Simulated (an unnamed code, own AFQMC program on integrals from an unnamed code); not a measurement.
# AlGeF (singlet): quantum Monte Carlo beside coupled cluster at scale of all distances = 1.311, cc-pVDZ

How near does AFQMC come to the top of the ladder for AlGeF (singlet)?

Program: unnamed code, Gaussian basis, and an in-house AFQMC program on its integrals; all values are calculated. Level of theory: cc-pVDZ, frozen cores. These are calculated values, not measurements.

To be run: PBE (unrestricted); r2SCAN (unrestricted); PBE0 (unrestricted); B3LYP (unrestricted); wB97M-V (unrestricted); B2PLYP (unrestricted); CCSD(T) on RHF; CCSDT(Q) on RHF; Phaseless AFQMC, CISD trial on RHF; Phaseless AFQMC, single-determinant trial on RHF; UHF; CCSD(T) on UHF; CCSDT(Q) on UHF; Phaseless AFQMC, CISD trial on UHF; Phaseless AFQMC, single-determinant trial on UHF.

2 further runs of the same task are left out: 2 that didn't finish.

**1. The geometry**

The geometry derives from a PBE0/def2-TZVP stationary point (not a proven minimum). All distances are scaled together. No spin-orbit coupling is included. The filled d shell of Ge may be among the frozen orbitals whatever the setting's name suggests; the logs give the count.

3 atoms, charge 0, spin multiplicity 1.

Atoms are counted from 1 here; the program's logs count them from 0.

Bond lengths: Al1–F3 2.162 Å.

As a file:

```mol
AlFGe
  3D, bonds by distance, orders not assigned

  3  1  0  0  0  0  0  0  0  0999 V2000
    0.0000    0.0000    0.3380 Al  0  0
    0.0000    0.0000   -2.8377 Ge  0  0
    0.0000    0.0000    2.4997 F   0  0
  1  3  8  0
M  END
```

**2. PBE (unrestricted)**

The input, in.yaml:

```yaml
crystal:
  periodic: [false, false, false]
  atoms:
    - {symbol: Al, position_ang: [0.000000, 0.000000, 0.337976]}
    - {symbol: Ge, position_ang: [0.000000, 0.000000, -2.837660]}
    - {symbol: F, position_ang: [0.000000, 0.000000, 2.499684]}
basis:
  gaussian: {orbitals: cc-pVDZ}
magnetization: {spin_polarized: true, initial_magnetization: 0}
hamiltonian: {xc: {name: PBE}}
output: {orbitals: {seedname: orbitals}}
```

Command:

```bash
$ dft run in.yaml --threads 1 --pin off --events-out ev --progress --plain --max-ram 1382MiB
```

The program printed:

```text
Functional definition: PBE
  name "PBE"
  cite "Perdew, Burke & Ernzerhof, Phys. Rev. Lett. 77, 3865 (1996) doi:10.1103/PhysRevLett.77.3865"
  parent pbe
  parameter kappa = 0.804
  parameter beta = 0.06672455060314922
  exchange = pbe_x(kappa = kappa, mu = beta*pi^2/3)
  correlation = pbe_c(beta = beta)
640 factors; integrals over basis functions are off by at most 8.4e-4 eV
mean field evaluation 1: about -65810.3210 eV, gradient 3.0e1 eV
mean field evaluation 2: about -65514.6349 eV, gradient 1.4e2 eV
mean field evaluation 4: about -65720.0304 eV, gradient 8.5e1 eV
mean field evaluation 8: about -65813.9379 eV, gradient 1.4e-1 eV
mean field evaluation 16: about -65814.0095 eV, gradient 5.3e-1 eV
mean field evaluation 32: about -65813.3992 eV, gradient 9.4e0 eV
mean field evaluation 64: about -65812.7325 eV, gradient 1.7e-3 eV
mean field evaluation 96: about -65814.1232 eV, gradient 3.0e-5 eV
mean field evaluation 128: about -65814.2202 eV, gradient 1.3e-1 eV
mean field -65814.66887811 eV, -2418.6444704856 hartree, gradient 2.0e-5 eV, S^2 1.004667; 14 other end points of the search recorded, 0 dependent functions left out
reference -65814.66891129 eV, -2418.6444717050 hartree; 27, 27 occupied and 32, 32 virtual orbitals, 640 factors
Total energy: -65814.66891129 eV, -2418.6444717050 hartree
```

It took 21 s on 1 thread of Arm Neoverse V1, shared host.

From the report: ⟨S²⟩ of the determinant 1.005 (pure singlet: 0.00). The determinant is far from a pure spin state, so its energy mixes those of several spin states (harmless only where they are near-degenerate, as at dissociation).

**3. r2SCAN (unrestricted)**

Edit in.yaml of step 2 so:

```diff
@@ -9,3 +9,2 @@
 magnetization: {spin_polarized: true, initial_magnetization: 0}
-hamiltonian: {xc: {name: PBE}}
-output: {orbitals: {seedname: orbitals}}
+hamiltonian: {xc: {name: r2SCAN}}
```

Launched as before.

The program printed, cut to the lines that bear on the results:

```text
Functional definition: r2SCAN
  name "r2SCAN"
  cite "Furness, Kaplan, Ning, Perdew & Sun, J. Phys. Chem. Lett. 11, 8208 (2020) doi:10.1021/acs.jpclett.0c02405"
  cite "Furness, Kaplan, Ning, Perdew & Sun, J. Phys. Chem. Lett. 11, 9248 (2020) doi:10.1021/acs.jpclett.0c03077"
  parent r2scan
[...]
640 factors; integrals over basis functions are off by at most 8.4e-4 eV
[...]
mean field -65827.00810194 eV, -2419.0979285977 hartree, gradient 7.2e-6 eV, S^2 1.010367; 12 other end points of the search recorded, 0 dependent functions left out
reference -65827.00811539 eV, -2419.0979290918 hartree; 27, 27 occupied and 32, 32 virtual orbitals, 640 factors
Total energy: -65827.00811539 eV, -2419.0979290918 hartree
```

Wall time 56 s (1 thread of Arm Neoverse V1, shared host).

From the report: ⟨S²⟩ of the determinant 1.010 (pure singlet: 0.00). The determinant is far from a pure spin state, so its energy mixes those of several spin states (harmless only where they are near-degenerate, as at dissociation).

**4. PBE0 (unrestricted)**

Edit in.yaml of step 3 so:

```diff
@@ -9,2 +9,3 @@
 magnetization: {spin_polarized: true, initial_magnetization: 0}
-hamiltonian: {xc: {name: r2SCAN}}
+hamiltonian: {xc: {name: PBE0}}
+output: {orbitals: {seedname: orbitals}}
```

Launched as before.

The program printed, cut to the lines that bear on the results:

```text
Functional definition: PBE0
  name "PBE0"
  cite "Adamo & Barone, J. Chem. Phys. 110, 6158 (1999) doi:10.1063/1.478522"
  cite "Perdew, Burke & Ernzerhof, Phys. Rev. Lett. 77, 3865 (1996) doi:10.1103/PhysRevLett.77.3865"
  parent pbe
[...]
640 factors; integrals over basis functions are off by at most 8.4e-4 eV
[...]
mean field -65816.39930140 eV, -2418.7080623687 hartree, gradient 1.2e-5 eV, S^2 1.006998; 9 other end points of the search recorded, 0 dependent functions left out
reference -65816.39932718 eV, -2418.7080633160 hartree; 27, 27 occupied and 32, 32 virtual orbitals, 640 factors
Total energy: -65816.39932718 eV, -2418.7080633160 hartree
```

Wall time 21 s (1 thread of Arm Neoverse V1, shared host).

From the report: ⟨S²⟩ of the determinant 1.007 (pure singlet: 0.00). The determinant is far from a pure spin state, so its energy mixes those of several spin states (harmless only where they are near-degenerate, as at dissociation).

**5. B3LYP (unrestricted)**

Edit in.yaml of step 4 so:

```diff
@@ -9,3 +9,2 @@
 magnetization: {spin_polarized: true, initial_magnetization: 0}
-hamiltonian: {xc: {name: PBE0}}
-output: {orbitals: {seedname: orbitals}}
+hamiltonian: {xc: {name: B3LYP}}
```

Same command.

The program printed, cut to the lines that bear on the results:

```text
Functional definition: B3LYP
  name "B3LYP"
  cite "Stephens, Devlin, Chabalowski & Frisch, J. Phys. Chem. 98, 11623 (1994) doi:10.1021/j100096a001"
  cite "Becke, Phys. Rev. A 38, 3098 (1988) doi:10.1103/PhysRevA.38.3098"
  cite "Lee, Yang & Parr, Phys. Rev. B 37, 785 (1988) doi:10.1103/PhysRevB.37.785"
  cite "Vosko, Wilk & Nusair, Can. J. Phys. 58, 1200 (1980) doi:10.1139/p80-159"
[...]
640 factors; integrals over basis functions are off by at most 8.4e-4 eV
[...]
mean field -65831.19465278 eV, -2419.2517815032 hartree, gradient 1.0e-5 eV, S^2 1.004605; 10 other end points of the search recorded, 0 dependent functions left out
reference -65831.19485883 eV, -2419.2517890755 hartree; 27, 27 occupied and 32, 32 virtual orbitals, 640 factors
Total energy: -65831.19485883 eV, -2419.2517890755 hartree
```

Wall time 23 s (1 thread of Arm Neoverse V1, shared host).

From the report: ⟨S²⟩ of the determinant 1.005 (pure singlet: 0.00). The determinant is far from a pure spin state, so its energy mixes those of several spin states (harmless only where they are near-degenerate, as at dissociation).

**6. wB97M-V (unrestricted)**

Edit in.yaml of step 5 so:

```diff
@@ -9,2 +9,3 @@
 magnetization: {spin_polarized: true, initial_magnetization: 0}
-hamiltonian: {xc: {name: B3LYP}}
+hamiltonian: {xc: {name: wB97M-V}}
+output: {orbitals: {seedname: orbitals}}
```

Same command.

The program printed, cut to the lines that bear on the results:

```text
Functional definition: wB97M-V
  name "wB97M-V"
  cite "Mardirossian & Head-Gordon, J. Chem. Phys. 144, 214110 (2016) doi:10.1063/1.4952647"
  cite "Becke, J. Chem. Phys. 107, 8554 (1997) doi:10.1063/1.475007"
  cite "Vydrov & Van Voorhis, J. Chem. Phys. 133, 244103 (2010) doi:10.1063/1.3521275"
  # Of w^i u^j: cxij and so on, Table III.
[...]
  gx(w, u) = 1 - cx + cx01*u + cx10*w
  gss(w, u) = css00 + css04*u^4 + css10*w + css20*w^2 + css43*w^4*u^3
  gos(w, u) = cos00 + cos10*w + (cos20 + cos21*u)*w^2 + (cos60 + cos61*u)*w^6
[...]
      + integral(e_c_pw_mod_opposite_spin*gos(b97_w_opposite, b97_u_opposite)) + vv10(b, c)
640 factors; integrals over basis functions are off by at most 8.4e-4 eV
169 factors; integrals over basis functions are off by at most 1.2e-5 eV
[...]
mean field -65825.28769384 eV, -2419.0347047661 hartree, gradient 1.1e-5 eV, S^2 1.004623; 5 other end points of the search recorded, 0 dependent functions left out
reference -65825.28773189 eV, -2419.0347061645 hartree; 27, 27 occupied and 32, 32 virtual orbitals, 640 factors
Total energy: -65825.28773189 eV, -2419.0347061645 hartree
```

Wall time 48 s (1 thread of Arm Neoverse V1, shared host); peak memory 0.28 GiB.

From the report: ⟨S²⟩ of the determinant 1.005 (pure singlet: 0.00). The determinant is far from a pure spin state, so its energy mixes those of several spin states (harmless only where they are near-degenerate, as at dissociation).

**7. B2PLYP (unrestricted)**

Edit in.yaml of step 6 so:

```diff
@@ -9,3 +9,3 @@
 magnetization: {spin_polarized: true, initial_magnetization: 0}
-hamiltonian: {xc: {name: wB97M-V}}
-output: {orbitals: {seedname: orbitals}}
+hamiltonian: {xc: {name: B2PLYP}}
+correlation: {electrons: outside_noble_gas}
```

Launched as before.

The program printed, cut to the lines that bear on the results:

```text
Functional definition: B2PLYP
  name "B2PLYP"
  cite "Grimme, J. Chem. Phys. 124, 034108 (2006) doi:10.1063/1.2148954"
  cite "Becke, Phys. Rev. A 38, 3098 (1988) doi:10.1103/PhysRevA.38.3098"
  cite "Lee, Yang & Parr, Phys. Rev. B 37, 785 (1988) doi:10.1103/PhysRevB.37.785"
[...]
640 factors; integrals over basis functions are off by at most 8.4e-4 eV
[...]
mean field -65810.20331954 eV, -2418.4803642353 hartree, gradient 9.7e-7 eV, S^2 1.009513; 8 other end points of the search recorded, 0 dependent functions left out
20 core orbitals not correlated: weight in the atoms' cores, before any rotation towards them, 1.000 or more for the frozen orbitals, at most 0.000 for the correlated occupied ones
reference -65810.20345265 eV, -2418.4803691269 hartree; 7, 7 occupied and 32, 32 virtual orbitals, 640 factors
second order -9.84626541 eV of doubles, -0.00000000 eV of singles
Total energy: -65812.86194431 eV, -2418.5780668935 hartree
```

It took 17 s on 1 thread of Arm Neoverse V1, shared host.

From the report: ⟨S²⟩ of the determinant 1.010 (pure singlet: 0.00). The determinant is far from a pure spin state, so its energy mixes those of several spin states (harmless only where they are near-degenerate, as at dissociation).

**8. CCSD(T) on RHF**

Edit in.yaml of step 7 so:

```diff
@@ -8,4 +8,3 @@
   gaussian: {orbitals: cc-pVDZ}
-magnetization: {spin_polarized: true, initial_magnetization: 0}
-hamiltonian: {xc: {name: B2PLYP}}
-correlation: {electrons: outside_noble_gas}
+magnetization: {spin_polarized: false}
+correlation: {method: ccsd_t, electrons: outside_noble_gas, hamiltonian_folder: ham}
```

The command is unchanged.

The program printed, cut to the lines that bear on the results:

```text
Functional definition: HF
  name "HF"
  cite "Fock, Z. Phys. 61, 126 (1930) doi:10.1007/BF01340294"
  parent pbe
[...]
640 factors; integrals over basis functions are off by at most 8.4e-4 eV
[...]
mean field -65759.25022241 eV, -2416.6078724529 hartree, gradient 9.0e-7 eV, S^2 0.000000; 12 other end points of the search recorded, 0 dependent functions left out; unrestricted orbitals would lower it
[...]
determinant -65759.25022241 eV, -2416.6078724529 hartree, with singles and doubles -65768.26020709 eV, -2416.9389832826 hartree
determinant -65758.23250830 eV, -2416.5704721491 hartree, with singles and doubles -65767.31282934 eV, -2416.9041677926 hartree
determinant -65750.10990787 eV, -2416.2719720891 hartree, with singles and doubles -65760.14832767 eV, -2416.6408772126 hartree
unrestricted determinant -65760.42956136 eV, -2416.6512123600 hartree, S^2 1.0222
20 core orbitals not correlated: weight in the atoms' cores, before any rotation towards them, 1.000 or more for the frozen orbitals, at most 0.000 for the correlated occupied ones
reference -65759.25022241 eV, -2416.6078724529 hartree; 7, 7 occupied and 32, 32 virtual orbitals, 640 factors
second order -8.13025891 eV of doubles, -0.00000000 eV of singles
cycle   1  -9.02202298 eV  change   -1.2e-2 eV  update   1.2e-2
[...]
cycle  20  -9.04764712 eV  change   -4.6e-6 eV  update   2.7e-6
perturbative correction -0.28273139 eV, -0.0103901870 hartree
Total energy: -65768.58060093 eV, -2416.9507575390 hartree
```

Run time: 7 s. Hardware: 1 thread of Arm Neoverse V1, shared host.

From the report: correlation -9.3304 eV; T1 0.032; largest double amplitude 0.23.

This run also writes the integrals to the folder ham.

**9. CCSDT(Q) on RHF**

Edit in.yaml of step 8 so:

```diff
@@ -9,2 +9,2 @@
 magnetization: {spin_polarized: false}
-correlation: {method: ccsd_t, electrons: outside_noble_gas, hamiltonian_folder: ham}
+correlation: {method: ccsdt_q, electrons: outside_noble_gas}
```

Same command.

The program printed, cut to the lines that bear on the results:

```text
Functional definition: HF
  name "HF"
  cite "Fock, Z. Phys. 61, 126 (1930) doi:10.1007/BF01340294"
  parent pbe
[...]
1069 factors; integrals over basis functions are off by at most 1.8e-7 eV
[...]
mean field -65759.25028677 eV, -2416.6078748182 hartree, gradient 1.4e-6 eV, S^2 0.000000; 11 other end points of the search recorded, 0 dependent functions left out; unrestricted orbitals would lower it
determinant -65759.25028677 eV, -2416.6078748182 hartree, with singles and doubles -65768.26029762 eV, -2416.9389866095 hartree
determinant -65758.23257864 eV, -2416.5704747342 hartree, with singles and doubles -65767.31292240 eV, -2416.9041712123 hartree
determinant -65750.11002398 eV, -2416.2719763560 hartree, with singles and doubles -65760.14846222 eV, -2416.6408821571 hartree
unrestricted determinant -65760.42962955 eV, -2416.6512148656 hartree, S^2 1.0223
20 core orbitals not correlated: weight in the atoms' cores, before any rotation towards them, 1.000 or more for the frozen orbitals, at most 0.000 for the correlated occupied ones
reference -65759.25028677 eV, -2416.6078748182 hartree; 7, 7 occupied and 32, 32 virtual orbitals, 1069 factors
second order -8.13030424 eV of doubles, -0.00000000 eV of singles
cycle   1  -8.42765747 eV  change   -3.0e-1 eV  update   1.5e-1
[...]
cycle  45  -9.45745380 eV  change   -5.9e-7 eV  update   1.3e-6
perturbative correction -0.07742600 eV, -0.0028453529 hartree
WARN: these amplitudes may be one of several solutions (largest doubles amplitude 0.71, level shift 0.00 eV)
Total energy: -65768.78516657 eV, -2416.9582751876 hartree
```

Wall time 30 s (1 thread of Arm Neoverse V1, shared host); peak memory 0.27 GiB.

From the report: correlation -9.5349 eV; T1 0.034; largest double amplitude 0.71. The report flags that the cluster equations may have other roots.

**10. Phaseless AFQMC, CISD trial on RHF**

It reads the integrals that the CCSD(T) run on this determinant wrote.

Command:

```bash
$ afqmc ham --method phaseless --trial cisd --walkers 60 --populations 1 --least-time 40 --time-step 0.005 --steps-per-block 50 --equilibration-blocks 40 --max-blocks 300 --target-error 0.0009 --factor-cut 1e-05 --seed 6973 --release-times 0.24,0.51,0.99,1.62,2.4 --release-step 0.03 --release-every 4 --taylor-order 6
```

The program printed:

```text
orbitals 39  electrons 7 7  factors 267 of 640
reference energy -2416.60787245 Eh
CCSD correlation -0.33249486 Eh in 26 cycles, weight of the determinant in the CISD state 0.7577
energy of the start -2416.940368 Eh
 block  time / (1/Eh)  mean weight  energy / Eh
     1     0.250  1.0024  -2416.934292
     2     0.500  1.0000  -2416.934933
     3     0.750  0.9990  -2416.938899
     4     1.000  0.9996  -2416.938121
     5     1.250  1.0033  -2416.940766
     6     1.500  0.9990  -2416.939731
     7     1.750  1.0010  -2416.948453
     8     2.000  0.9993  -2416.943331
     9     2.250  1.0026  -2416.974016
    10     2.500  1.0006  -2416.958025
    17     4.250  0.9993  -2416.950458
    25     6.250  1.0028  -2416.949775
    33     8.250  0.9976  -2416.953333
    41    10.250  0.9979  -2416.949035
    49    12.250  1.0038  -2416.968649
    57    14.250  1.0016  -2416.935855
    65    16.250  1.0038  -2416.937741
    73    18.250  1.0014  -2416.969384
    81    20.250  1.0017  -2416.963418
    89    22.250  1.0015  -2416.969151
    97    24.250  1.0026  -2416.952282
   105    26.250  0.9975  -2416.983403
   113    28.250  1.0024  -2416.950822
   121    30.250  1.0005  -2416.951202
   129    32.250  1.0032  -2416.929372
   137    34.250  0.9967  -2416.950966
   145    36.250  0.9995  -2416.962835
   153    38.250  1.0028  -2416.981444
   161    40.250  1.0012  -2416.936544
   169    42.250  0.9997  -2416.959044
   177    44.250  1.0021  -2416.938924
   185    46.250  1.0014  -2416.932032
   193    48.250  0.9960  -2416.946100
   201    50.250  0.9996  -2416.974384
   209    52.250  1.0017  -2416.940714
   217    54.250  1.0014  -2416.961663
   225    56.250  0.9979  -2416.951268
   233    58.250  1.0010  -2416.950245
   241    60.250  0.9978  -2416.961146
   249    62.250  0.9996  -2416.955090
   257    64.250  0.9973  -2416.975255
   265    66.250  0.9996  -2416.956689
   273    68.250  1.0017  -2416.943565
   281    70.250  1.0039  -2416.949132
   289    72.250  1.0008  -2416.954332
   297    74.250  1.0008  -2416.952385
   305    76.250  1.0002  -2416.937226
   313    78.250  1.0019  -2416.953057
   321    80.250  0.9975  -2416.938519
   329    82.250  1.0014  -2416.929760
   337    84.250  1.0002  -2416.955881
blocks merged  error / Eh  count
     1  0.001018  300
     2  0.001200  150
     4  0.001403  75
     8  0.001457  37
    16  0.001502  18
    32  0.001048  9
released: time / (1/Eh)  energy / Eh  error  mean overlap
  0.24  -2416.956451  0.002043  0.9896
  0.51  -2416.954633  0.002182  0.9967
  0.99  -2416.952604  0.002681  0.9760
  1.62  -2416.957896  0.005142  0.9743
  2.40  -2416.951240  0.007533  0.9746
energy -2416.952614 +/- 0.001502 Eh
```

Energy -65768.6311 ± 0.0409 eV. Caveats: constraint bias not in the error; error above the target.

**11. Phaseless AFQMC, single-determinant trial on RHF**

It reads the integrals that the CCSD(T) run on this determinant wrote.

Command:

```bash
$ afqmc ham --method phaseless --trial hf --walkers 120 --populations 1 --least-time 40 --time-step 0.005 --steps-per-block 20 --equilibration-blocks 160 --max-blocks 600 --target-error 0.0027 --factor-cut 1e-05 --seed 4181 --taylor-order 6
```

The program printed:

```text
orbitals 39  electrons 7 7  factors 267 of 640
reference energy -2416.60787245 Eh
CCSD correlation -0.33249486 Eh in 26 cycles, weight of the determinant in the CISD state 0.7577
energy of the start -2416.607873 Eh
 block  time / (1/Eh)  mean weight  energy / Eh
     1     0.100  1.0011  -2416.710896
     2     0.200  1.0014  -2416.774946
     3     0.300  1.0016  -2416.816251
     4     0.400  1.0040  -2416.840589
     5     0.500  1.0026  -2416.865241
     6     0.600  1.0014  -2416.871716
     7     0.700  1.0007  -2416.888980
     8     0.800  1.0001  -2416.856609
     9     0.900  1.0002  -2416.871822
    10     1.000  0.9994  -2416.870051
    20     2.000  1.0022  -2416.967593
    39     3.900  0.9991  -2416.985626
    58     5.800  0.9987  -2416.924965
    77     7.700  0.9976  -2416.937193
    96     9.600  1.0010  -2416.929861
   115    11.500  1.0001  -2416.926047
   134    13.400  0.9982  -2416.995849
   153    15.300  0.9999  -2416.969707
   172    17.200  1.0005  -2416.928659
   191    19.100  1.0009  -2416.936481
   210    21.000  1.0014  -2417.001157
   229    22.900  1.0014  -2416.948629
   248    24.800  1.0025  -2416.983174
   267    26.700  1.0000  -2416.955513
   286    28.600  0.9977  -2416.958485
   305    30.500  0.9998  -2416.966586
   324    32.400  0.9991  -2417.031885
   343    34.300  0.9964  -2416.979725
   362    36.200  0.9988  -2417.138514
   381    38.100  0.9993  -2416.917662
   400    40.000  0.9981  -2416.997326
   419    41.900  1.0023  -2416.998565
   438    43.800  0.9964  -2416.966969
   457    45.700  0.9997  -2416.967537
   476    47.600  1.0009  -2416.988318
   495    49.500  1.0003  -2416.958133
   514    51.400  1.0002  -2416.989481
   533    53.300  0.9977  -2416.952117
   552    55.200  1.0014  -2416.961015
   571    57.100  1.0030  -2417.069827
   590    59.000  0.9967  -2417.001993
   609    60.900  0.9996  -2416.995441
   628    62.800  1.0015  -2416.961698
   647    64.700  0.9983  -2417.011781
   666    66.600  0.9995  -2416.939070
   685    68.500  1.0008  -2416.952583
   704    70.400  1.0007  -2416.966599
   723    72.300  1.0007  -2417.043963
   742    74.200  0.9950  -2416.938026
blocks merged  error / Eh  count
     1  0.001757  600
     2  0.002225  300
     4  0.002673  150
     8  0.003015  75
    16  0.003430  37
    32  0.004185  18
    64  0.002749  9
energy -2416.977020 +/- 0.004185 Eh
```

Hardware: 1 thread of Arm Neoverse V1, shared host.

Energy -65769.2952 ± 0.1139 eV. Caveats: constraint bias not in the error; error above the target.

[end of part 1 of 2]
